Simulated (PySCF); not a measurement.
# HBr (hydrogen bromide): HF/3-21G

What is the vertical ionisation energy of HBr (hydrogen bromide) at HF/3-21G? Input form: a Python script.

Program for the calculation: PySCF 2.14.0.

8 further runs of the same task are left out: 8 set aside as unsound or not needed.

**Experimental background.**

NIST CCCBDB quotes, for the gas: dipole moment 0.83 D.

How close the calculation comes is told below.

**1. The system as given**

HBr: 2 atoms, total charge 0, spin state singlet. As SMILES, `Br`. Geometry: relaxed at PBE0-D4/def2-TZVP.

Bond lengths: Br1–H2 1.420 Å.

**2. A single-point energy at HF/3-21G**

The input, job.py:

```python
from pyscf import gto

mol = gto.Mole()
mol.atom = 'Br -0.603220 0.217960 -0.305050; H 0.603220 -0.217960 0.305050'
mol.verbose = 3
mol.max_memory = 1860
mol.charge = 0
mol.basis = '3-21g'
mol.spin = 0
mol.build()

mf = mol.RHF()
mf.conv_tol = 1e-10
mf.kernel()
if not mf.converged:
    mf = mf.newton().run(mf.mo_coeff, mf.mo_occ)

e_tot = mf.e_tot
print('Final energy', e_tot)
```

Run with:

```bash
OMP_NUM_THREADS=1 python job.py
```

What it wrote:

```text
converged SCF energy = -2560.61544038432
Final energy -2560.615440384321
```

It took 0.62 s on 1 thread of Arm Neoverse V2, shared host; peak memory 0.12 GiB.

**3. The doublet cation at the same level**

The input, input.py:

```python
from pyscf import gto

mol = gto.Mole()
mol.atom = '''
Br    -1.139921     0.411885    -0.576461
H      1.139921    -0.411885     0.576461
'''
mol.charge = 1
mol.max_memory = 1860
mol.spin = 1
mol.verbose = 4
mol.basis = '3-21g'
mol.unit = 'bohr'
mol.build()

myscf = mol.UHF()
myscf.conv_tol = 1e-10
myscf.kernel()
if not myscf.converged:
    myscf = myscf.newton().run(myscf.mo_coeff, myscf.mo_occ)

energy = myscf.e_tot
print('E = %.10f Eh' % energy)
```

Run with:

```bash
OMP_NUM_THREADS=1 python input.py
```

What it wrote:

```text
PySCF version 2.14.0

[INPUT] num. atoms = 2
[INPUT] num. electrons = 35
[INPUT] charge = 1
[INPUT] spin (= nelec alpha-beta = 2S) = 1
[INPUT] symmetry False subgroup None
[INPUT] Mole.unit = bohr
[INPUT] Symbol           X                Y                Z      unit          X                Y                Z       unit  Magmom
[INPUT]  1 Br    -0.603220215449   0.217960155520  -0.305050024184 AA   -1.139921000000   0.411885000000  -0.576461000000 Bohr   0.0
[INPUT]  2 H      0.603220215449  -0.217960155520   0.305050024184 AA    1.139921000000  -0.411885000000   0.576461000000 Bohr   0.0

nuclear repulsion = 13.0387455874709
number of shells = 12
number of NR pGTOs = 57
number of NR cGTOs = 24
basis = 3-21g
ecp = {}

******** <class 'pyscf.scf.uhf.UHF'> ********
method = UHF
initial guess = minao
damping factor = 0
level_shift factor = 0
DIIS = <class 'pyscf.scf.diis.CDIIS'>
diis_start_cycle = 1
diis_space = 8
diis_damp = 0
SCF conv_tol = 1e-10
SCF conv_tol_grad = None
SCF max_cycles = 50
direct_scf = True
direct_scf_tol = 1e-13
number electrons alpha = 18  beta = 17
Set gradient conv threshold to 1e-05
init E= -2557.76463041695
[... the frontier-level lines of each cycle are left out ...]


cycle= 1 E= -2560.20269097146  delta_E= -2.44  |g|= 0.164  |ddm|= 0.962
cycle= 2 E= -2560.22261699467  delta_E= -0.0199  |g|= 0.0238  |ddm|= 0.264
cycle= 3 E= -2560.22309952305  delta_E= -0.000483  |g|= 0.0069  |ddm|= 0.0409
cycle= 4 E= -2560.22316249524  delta_E= -6.3e-05  |g|= 0.00375  |ddm|= 0.0121
cycle= 5 E= -2560.22319693731  delta_E= -3.44e-05  |g|= 0.00174  |ddm|= 0.0112
cycle= 6 E= -2560.22320815312  delta_E= -1.12e-05  |g|= 0.000415  |ddm|= 0.00917
cycle= 7 E= -2560.22320873553  delta_E= -5.82e-07  |g|= 5.99e-05  |ddm|= 0.00242
cycle= 8 E= -2560.22320874193  delta_E= -6.4e-09  |g|= 7.14e-06  |ddm|= 0.000243
cycle= 9 E= -2560.22320874199  delta_E= -5.91e-11  |g|= 7.47e-07  |ddm|= 2.15e-05
Extra cycle  E= -2560.22320874199  delta_E= 1.36e-12  |g|= 2.65e-07  |ddm|= 1.58e-06
converged SCF energy = -2560.22320874199  <S^2> = 0.75301935  2S+1 = 2.0030171
E = -2560.2232087420 Eh
```

Wall time 0.6 s (1 thread of Arm Neoverse V2, shared host); peak memory 0.12 GiB.

**4. Results**

At HF/3-21G:

| quantity | value |
| --- | --- |
| singlet HBr: total energy | -2560.61544 Eh |
| singlet HBr: dipole moment | 1.32 D |
| singlet HBr: HOMO energy | -11.49 eV |
| singlet HBr: LUMO energy | 4.21 eV |
| singlet HBr: HOMO–LUMO gap | 15.70 eV |
| doublet cation: total energy | -2560.22321 Eh |
| doublet cation: HOMO energy (highest over α and β) | -20.54 eV |
| doublet cation: LUMO energy (lowest over α and β) | -9.91 eV |
| doublet cation: ⟨S²⟩ | 0.753 |
| vertical ionisation energy (to the doublet cation) | 10.673 eV |

Removing an electron at fixed nuclei costs 10.67 eV (246 kcal/mol). −ε(HOMO) before ionisation, 11.49 eV, is 0.81 eV above this ionisation energy. At HF/3-21G: The measured dipole moment is 0.83 D (NIST CCCBDB); the computed value is 0.49 D (59 %) too high.
